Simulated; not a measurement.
# TiNH3+ (sextet): one geometry, many settings, part 2 of 2

Gaussian basis; the settings change from run to run.

### 4 BCCD(T) on UHF/STO-3G

Contents of in.yaml:

```yaml
crystal:
  periodic: [false, false, false]
  atoms:
    - {symbol: Ti, position_ang: [-0.591140, 0.004192, 0.003728]}
    - {symbol: N, position_ang: [1.591360, -0.011285, -0.010035]}
    - {symbol: H, position_ang: [1.979722, -0.954494, -0.007646]}
    - {symbol: H, position_ang: [1.994844, 0.460308, 0.799455]}
    - {symbol: H, position_ang: [1.984513, 0.451928, -0.829388]}
basis:
  gaussian: {orbitals: STO-3G, fitting: {mean_field: def2-universal-jkfit}}
total_charge: 1
magnetization: {spin_polarized: true, initial_magnetization: 5}
correlation: {method: bccd_t, electrons: all}
accuracy: high
scf: {lower_state_search: light}
```

On the command line:

```console
> dft run in.yaml --threads 1 --pin off --events-out ev --progress --plain --max-ram 2393MiB
```

The program printed:

```text
Functional definition: HF
  name "HF"
  cite "Fock, Z. Phys. 61, 126 (1930) doi:10.1007/BF01340294"
  parent pbe
  exchange = exact_x
  correlation = 0
395 factors; integrals over basis functions are off by at most 1.1e-2 eV
mean field evaluation 1: about -24342.1565 eV, gradient 9.6e0 eV
mean field evaluation 2: about -24343.0734 eV, gradient 3.0e0 eV
mean field evaluation 4: about -24343.3165 eV, gradient 8.1e-1 eV
mean field evaluation 8: about -24343.4332 eV, gradient 5.1e-2 eV
mean field evaluation 16: about -24343.4330 eV, gradient 1.0e-2 eV
mean field evaluation 32: about -24343.0154 eV, gradient 1.8e0 eV
mean field evaluation 64: about -24343.4328 eV, gradient 5.3e-2 eV
mean field evaluation 96: about -24343.5012 eV, gradient 2.2e-1 eV
mean field evaluation 128: about -24343.4837 eV, gradient 1.9e-1 eV
mean field evaluation 160: about -24343.3477 eV, gradient 4.9e-1 eV
mean field evaluation 192: about -24343.4694 eV, gradient 3.8e-1 eV
mean field evaluation 224: about -24343.5030 eV, gradient 7.3e-2 eV
mean field evaluation 256: about -24343.4838 eV, gradient 1.0e0 eV
mean field evaluation 288: about -24343.2140 eV, gradient 1.5e0 eV
mean field evaluation 320: about -24343.4061 eV, gradient 2.1e-1 eV
mean field evaluation 352: about -24343.2355 eV, gradient 2.2e-1 eV
mean field evaluation 384: about -24342.8534 eV, gradient 5.1e-2 eV
mean field evaluation 416: about -24342.6434 eV, gradient 5.1e-2 eV
mean field evaluation 448: about -24342.7007 eV, gradient 6.6e-5 eV
mean field evaluation 480: about -24342.6429 eV, gradient 4.9e-3 eV
mean field evaluation 512: about -24343.0464 eV, gradient 8.9e-3 eV
mean field evaluation 544: about -24342.2441 eV, gradient 3.9e-1 eV
mean field evaluation 576: about -24343.0151 eV, gradient 9.3e-2 eV
mean field evaluation 608: about -24342.8523 eV, gradient 3.8e-1 eV
mean field evaluation 640: about -24343.0393 eV, gradient 3.3e-1 eV
mean field evaluation 672: about -24341.7143 eV, gradient 1.6e0 eV
mean field evaluation 704: about -24341.4156 eV, gradient 6.6e-1 eV
mean field evaluation 736: about -24343.4330 eV, gradient 1.1e-2 eV
mean field evaluation 768: about -24343.2546 eV, gradient 2.0e-1 eV
mean field evaluation 800: about -24342.8533 eV, gradient 2.4e-3 eV
mean field evaluation 832: about -24342.7810 eV, gradient 6.7e-1 eV
mean field evaluation 864: about -24342.6429 eV, gradient 9.5e-3 eV
mean field evaluation 896: about -24343.4334 eV, gradient 1.7e-3 eV
mean field evaluation 928: about -24343.0465 eV, gradient 1.2e-3 eV
mean field evaluation 960: about -24343.0107 eV, gradient 8.5e-2 eV
mean field evaluation 992: about -24342.2114 eV, gradient 7.7e-2 eV
mean field evaluation 1024: about -24341.5749 eV, gradient 4.8e-1 eV
mean field evaluation 1056: about -24341.7385 eV, gradient 2.0e-1 eV
mean field evaluation 1088: about -24341.7401 eV, gradient 9.3e-2 eV
mean field evaluation 1120: about -24343.4134 eV, gradient 1.6e-1 eV
mean field evaluation 1152: about -24343.2227 eV, gradient 6.4e-3 eV
mean field evaluation 1184: about -24342.8528 eV, gradient 1.5e-2 eV
mean field evaluation 1216: about -24342.6508 eV, gradient 2.0e-1 eV
mean field evaluation 1248: about -24342.7317 eV, gradient 5.8e-1 eV
mean field evaluation 1280: about -24342.6403 eV, gradient 2.9e-1 eV
mean field evaluation 1312: about -24343.0410 eV, gradient 1.4e-1 eV
mean field evaluation 1344: about -24342.6260 eV, gradient 2.2e0 eV
mean field evaluation 1376: about -24342.9928 eV, gradient 7.3e-1 eV
mean field evaluation 1408: about -24342.2503 eV, gradient 1.5e0 eV
mean field evaluation 1440: about -24342.4728 eV, gradient 4.2e0 eV
mean field evaluation 1472: about -24341.6611 eV, gradient 1.1e0 eV
mean field evaluation 1504: about -24343.4335 eV, gradient 3.5e-2 eV
mean field evaluation 1536: about -24343.3156 eV, gradient 2.5e-1 eV
mean field evaluation 1568: about -24342.7208 eV, gradient 1.7e0 eV
mean field evaluation 1600: about -24342.6739 eV, gradient 1.5e0 eV
mean field evaluation 1632: about -24342.6423 eV, gradient 1.8e-1 eV
mean field evaluation 1664: about -24343.4090 eV, gradient 1.1e-1 eV
mean field evaluation 1696: about -24343.4335 eV, gradient 9.6e-4 eV
mean field -24343.50355018 eV, -894.6072548496 hartree, gradient 2.8e-8 eV, S^2 8.756304; 65 other end points of the search recorded, 0 dependent functions left out
determinant -24343.50355018 eV, -894.6072548496 hartree, with singles and doubles -24346.47848594 eV, -894.7165817225 hartree
determinant -24343.50137397 eV, -894.6071748754 hartree, with singles and doubles -24346.47762087 eV, -894.7165499317 hartree
determinant -24343.48509382 eV, -894.6065765910 hartree, with singles and doubles -24346.44786582 eV, -894.7154564537 hartree
determinant -24343.48030583 eV, -894.6064006356 hartree, with singles and doubles -24346.45147791 eV, -894.7155891958 hartree
determinant -24343.45706544 eV, -894.6055465670 hartree, with singles and doubles -24346.47392435 eV, -894.7164140870 hartree
determinant -24343.43348738 eV, -894.6046800894 hartree, with singles and doubles -24346.45293439 eV, -894.7156427205 hartree
determinant -24343.43339695 eV, -894.6046767662 hartree, with singles and doubles -24346.45312124 eV, -894.7156495869 hartree
determinant -24343.41329733 eV, -894.6039381186 hartree, with singles and doubles -24346.38296104 eV, -894.7130712472 hartree
determinant -24343.35173666 eV, -894.6016758059 hartree, with singles and doubles -24346.46635505 eV, -894.7161359207 hartree
determinant -24343.29278273 eV, -894.5995092890 hartree, with singles and doubles -24346.27112651 eV, -894.7089614038 hartree
determinant -24343.28759307 eV, -894.5993185725 hartree, with singles and doubles -24346.26627036 eV, -894.7087829438 hartree
determinant -24343.28490954 eV, -894.5992199546 hartree, with singles and doubles -24346.27093544 eV, -894.7089543821 hartree
determinant -24343.23523786 eV, -894.5973945538 hartree, with singles and doubles -24346.28567627 eV, -894.7094960976 hartree
determinant -24343.22097375 eV, -894.5968703574 hartree, with singles and doubles -24346.26379312 eV, -894.7086919067 hartree
determinant -24343.04647266 eV, -894.5904575606 hartree, with singles and doubles -24345.97626052 eV, -894.6981252786 hartree
determinant -24343.04517982 eV, -894.5904100498 hartree, with singles and doubles -24345.97433885 eV, -894.6980546588 hartree
determinant -24343.01240604 eV, -894.5892056355 hartree, with singles and doubles -24345.97853279 eV, -894.6982087830 hartree
determinant -24343.01128923 eV, -894.5891645934 hartree, with singles and doubles -24345.97667793 eV, -894.6981406181 hartree
determinant -24342.85332315 eV, -894.5833594472 hartree, with singles and doubles -24345.79050069 eV, -894.6912987308 hartree
determinant -24342.85235154 eV, -894.5833237411 hartree, with singles and doubles -24345.78878591 eV, -894.6912357138 hartree
determinant -24342.79957987 eV, -894.5813844180 hartree, with singles and doubles -24345.77222817 eV, -894.6906272282 hartree
determinant -24342.79145356 eV, -894.5810857818 hartree, with singles and doubles -24345.85402106 eV, -894.6936330615 hartree
determinant -24342.77918422 eV, -894.5806348917 hartree, with singles and doubles -24345.72164691 eV, -894.6887684012 hartree
determinant -24342.77822971 eV, -894.5805998140 hartree, with singles and doubles -24345.72005029 eV, -894.6887097263 hartree
determinant -24342.70144719 eV, -894.5777781086 hartree, with singles and doubles -24345.75515711 eV, -894.6899998784 hartree
determinant -24342.70069551 eV, -894.5777504850 hartree, with singles and doubles -24345.75297227 eV, -894.6899195870 hartree
determinant -24342.64353732 eV, -894.5756499601 hartree, with singles and doubles -24345.74797588 eV, -894.6897359728 hartree
determinant -24342.64285492 eV, -894.5756248825 hartree, with singles and doubles -24345.74473610 eV, -894.6896169131 hartree
determinant -24342.21138489 eV, -894.5597686511 hartree, with singles and doubles -24345.39511707 eV, -894.6767686507 hartree
determinant -24341.74150606 eV, -894.5425009228 hartree, with singles and doubles -24344.92809421 eV, -894.6596058772 hartree
determinant -24341.74150033 eV, -894.5425007120 hartree, with singles and doubles -24344.92951303 eV, -894.6596580180 hartree
determinant -24341.56615620 eV, -894.5360569340 hartree, with singles and doubles -24344.61263688 eV, -894.6480130341 hartree
determinant -24341.52735647 eV, -894.5346310703 hartree, with singles and doubles -24344.39242315 eV, -894.6399203290 hartree
determinant -24341.48965230 eV, -894.5332454676 hartree, with singles and doubles -24344.31314407 eV, -894.6370068765 hartree
determinant -24341.48867990 eV, -894.5332097327 hartree, with singles and doubles -24344.31184095 eV, -894.6369589878 hartree
determinant -24343.50355018 eV, -894.6072548496 hartree, with singles and doubles -24346.50430787 eV, -894.7175306608 hartree
determinant -24343.50137397 eV, -894.6071748754 hartree, with singles and doubles -24346.50346218 eV, -894.7174995822 hartree
determinant -24343.48509382 eV, -894.6065765910 hartree, with singles and doubles -24346.49908932 eV, -894.7173388827 hartree
determinant -24343.48030583 eV, -894.6064006356 hartree, with singles and doubles -24346.49936334 eV, -894.7173489527 hartree
determinant -24343.45706544 eV, -894.6055465670 hartree, with singles and doubles -24346.50197852 eV, -894.7174450590 hartree
determinant -24343.43348738 eV, -894.6046800894 hartree, with singles and doubles -24346.46469559 eV, -894.7160749363 hartree
determinant -24343.43339695 eV, -894.6046767662 hartree, with singles and doubles -24346.46478237 eV, -894.7160781255 hartree
determinant -24343.41329733 eV, -894.6039381186 hartree, with singles and doubles -24346.47540184 eV, -894.7164683837 hartree
determinant -24343.35173666 eV, -894.6016758059 hartree, with singles and doubles -24346.49574603 eV, -894.7172160191 hartree
determinant -24343.29278273 eV, -894.5995092890 hartree, with no singles and doubles
determinant -24343.28759307 eV, -894.5993185725 hartree, with singles and doubles -24346.29689274 eV, -894.7099082955 hartree
determinant -24343.28490954 eV, -894.5992199546 hartree, with singles and doubles -24346.29650886 eV, -894.7098941881 hartree
determinant -24343.23523786 eV, -894.5973945538 hartree, with singles and doubles -24346.28619579 eV, -894.7095151897 hartree
determinant -24343.22097375 eV, -894.5968703574 hartree, with singles and doubles -24346.29515287 eV, -894.7098443564 hartree
determinant -24343.04647266 eV, -894.5904575606 hartree, with singles and doubles -24346.03732367 eV, -894.7003693081 hartree
determinant -24343.04517982 eV, -894.5904100498 hartree, with singles and doubles -24346.03481611 eV, -894.7002771569 hartree
determinant -24343.01240604 eV, -894.5892056355 hartree, with singles and doubles -24346.03951450 eV, -894.7004498195 hartree
determinant -24343.01128923 eV, -894.5891645934 hartree, with singles and doubles -24346.03700037 eV, -894.7003574268 hartree
reference -24343.48509382 eV, -894.6065765910 hartree; 18, 13 occupied and 8, 13 virtual orbitals, 395 factors
second order -2.30503779 eV of doubles, -0.00000000 eV of singles
cycle   1  -3.03634055 eV  change   -2.2e-2 eV  update   1.0e-2
cycle   2  -3.02523412 eV  change    1.1e-2 eV  update   7.1e-3
cycle   3  -3.01724902 eV  change    8.0e-3 eV  update   5.5e-3
cycle   4  -3.01283186 eV  change    4.4e-3 eV  update   3.4e-3
cycle   5  -3.01091323 eV  change    1.9e-3 eV  update   2.4e-3
cycle   6  -3.01021405 eV  change    7.0e-4 eV  update   1.7e-3
cycle   7  -3.00956611 eV  change    6.5e-4 eV  update   1.4e-3
cycle   8  -3.00969893 eV  change   -1.3e-4 eV  update   1.2e-3
cycle   9  -3.01070484 eV  change   -1.0e-3 eV  update   1.1e-3
cycle  10  -3.01122750 eV  change   -5.2e-4 eV  update   8.5e-4
cycle  11  -3.01145298 eV  change   -2.3e-4 eV  update   6.1e-4
cycle  12  -3.01197825 eV  change   -5.3e-4 eV  update   3.8e-4
cycle  13  -3.01250319 eV  change   -5.2e-4 eV  update   2.5e-4
cycle  14  -3.01275881 eV  change   -2.6e-4 eV  update   1.8e-4
cycle  15  -3.01285142 eV  change   -9.3e-5 eV  update   1.3e-4
cycle  16  -3.01289935 eV  change   -4.8e-5 eV  update   8.8e-5
cycle  17  -3.01297251 eV  change   -7.3e-5 eV  update   6.4e-5
cycle  18  -3.01300141 eV  change   -2.9e-5 eV  update   4.2e-5
cycle  19  -3.01301842 eV  change   -1.7e-5 eV  update   2.9e-5
cycle  20  -3.01302647 eV  change   -8.0e-6 eV  update   1.9e-5
cycle  21  -3.01302477 eV  change    1.7e-6 eV  update   1.4e-5
cycle  22  -3.01302278 eV  change    2.0e-6 eV  update   1.2e-5
cycle  23  -3.01301766 eV  change    5.1e-6 eV  update   1.1e-5
cycle  24  -3.01301642 eV  change    1.2e-6 eV  update   9.5e-6
cycle  25  -3.01301556 eV  change    8.6e-7 eV  update   8.0e-6
cycle  26  -3.01301691 eV  change   -1.3e-6 eV  update   6.7e-6
cycle  27  -3.01301499 eV  change    1.9e-6 eV  update   5.3e-6
cycle  28  -3.01301120 eV  change    3.8e-6 eV  update   3.4e-6
cycle  29  -3.01300947 eV  change    1.7e-6 eV  update   2.0e-6
cycle  30  -3.01300876 eV  change    7.1e-7 eV  update   1.3e-6
cycle  31  -3.01300828 eV  change    4.9e-7 eV  update   7.9e-7
cycle  32  -3.01300751 eV  change    7.7e-7 eV  update   4.5e-7
cycle  33  -3.01300742 eV  change    8.6e-8 eV  update   2.3e-7
cycle  34  -3.01300709 eV  change    3.4e-7 eV  update   1.6e-7
cycle  35  -3.01300676 eV  change    3.3e-7 eV  update   1.1e-7
cycle  36  -3.01300669 eV  change    6.5e-8 eV  update   7.1e-8
cycle  37  -3.01300665 eV  change    4.1e-8 eV  update   5.7e-8
cycle  38  -3.01300655 eV  change    1.1e-7 eV  update   4.7e-8
cycle  39  -3.01300659 eV  change   -4.9e-8 eV  update   4.0e-8
cycle  40  -3.01300636 eV  change    2.4e-7 eV  update   1.1e-7
cycle  41  -3.01300600 eV  change    3.5e-7 eV  update   9.3e-8
cycle  42  -3.01300589 eV  change    1.1e-7 eV  update   5.2e-8
cycle  43  -3.01300583 eV  change    6.0e-8 eV  update   3.6e-8
cycle  44  -3.01300582 eV  change    7.0e-9 eV  update   1.9e-8
cycle  45  -3.01300581 eV  change    1.4e-8 eV  update   1.1e-8
cycle  46  -3.01300580 eV  change    9.1e-9 eV  update   7.8e-9
cycle  47  -3.01300580 eV  change    4.2e-9 eV  update   6.1e-9
cycle  48  -3.01300580 eV  change   9.6e-10 eV  update   5.1e-9
cycle  49  -3.01300580 eV  change   -1.8e-9 eV  update   4.2e-9
cycle  50  -3.01300580 eV  change   -1.1e-9 eV  update   3.4e-9
cycle  51  -3.01300580 eV  change   -1.2e-9 eV  update   3.0e-9
cycle  52  -3.01300580 eV  change    1.3e-9 eV  update   2.6e-9
cycle  53  -3.01300580 eV  change    1.2e-9 eV  update   2.1e-9
cycle  54  -3.01300580 eV  change   4.7e-10 eV  update   1.8e-9
cycle  55  -3.01300580 eV  change  -5.9e-10 eV  update   1.6e-9
cycle  56  -3.01300580 eV  change  -4.6e-10 eV  update   1.3e-9
cycle  57  -3.01300580 eV  change   2.3e-10 eV  update   1.1e-9
perturbative correction -0.05575886 eV, -0.0020491002 hartree
Total energy: -24346.55385847 eV, -894.7193516119 hartree
```

Wall time 2.1 min (1 thread of Arm Neoverse V1, shared host).

From the report: ⟨S²⟩ of the determinant 8.756 (pure sextet: 8.75); correlation -3.0688 eV; largest double amplitude 0.16.

### 5 All runs side by side

```csv
level,correlated,functions,energy (eV),time
MP2 on ROHF/def2-SVP,outside noble gas,60,-24604.0278,8 s
CCSD(T) on UHF/def2-mTZVP,outside noble gas,61,-24609.2974,89 s
BCCD(T) on UHF/STO-3G,all,26,-24346.5539,2.1 min
```

### 6 Summary of results

What follows sums up all 2 parts.

| quantity | value |
| --- | --- |
| runs | 3 |
| quickest | MP2 on ROHF/def2-SVP, 8 s |
| slowest | BCCD(T) on UHF/STO-3G, 2.1 min |

Total energies in different bases, with other cores or another treatment of relativity can't be set against each other. BCCD(T) on UHF/STO-3G took 16 times as long as MP2 on ROHF/def2-SVP; the jobs differ in more than the method.
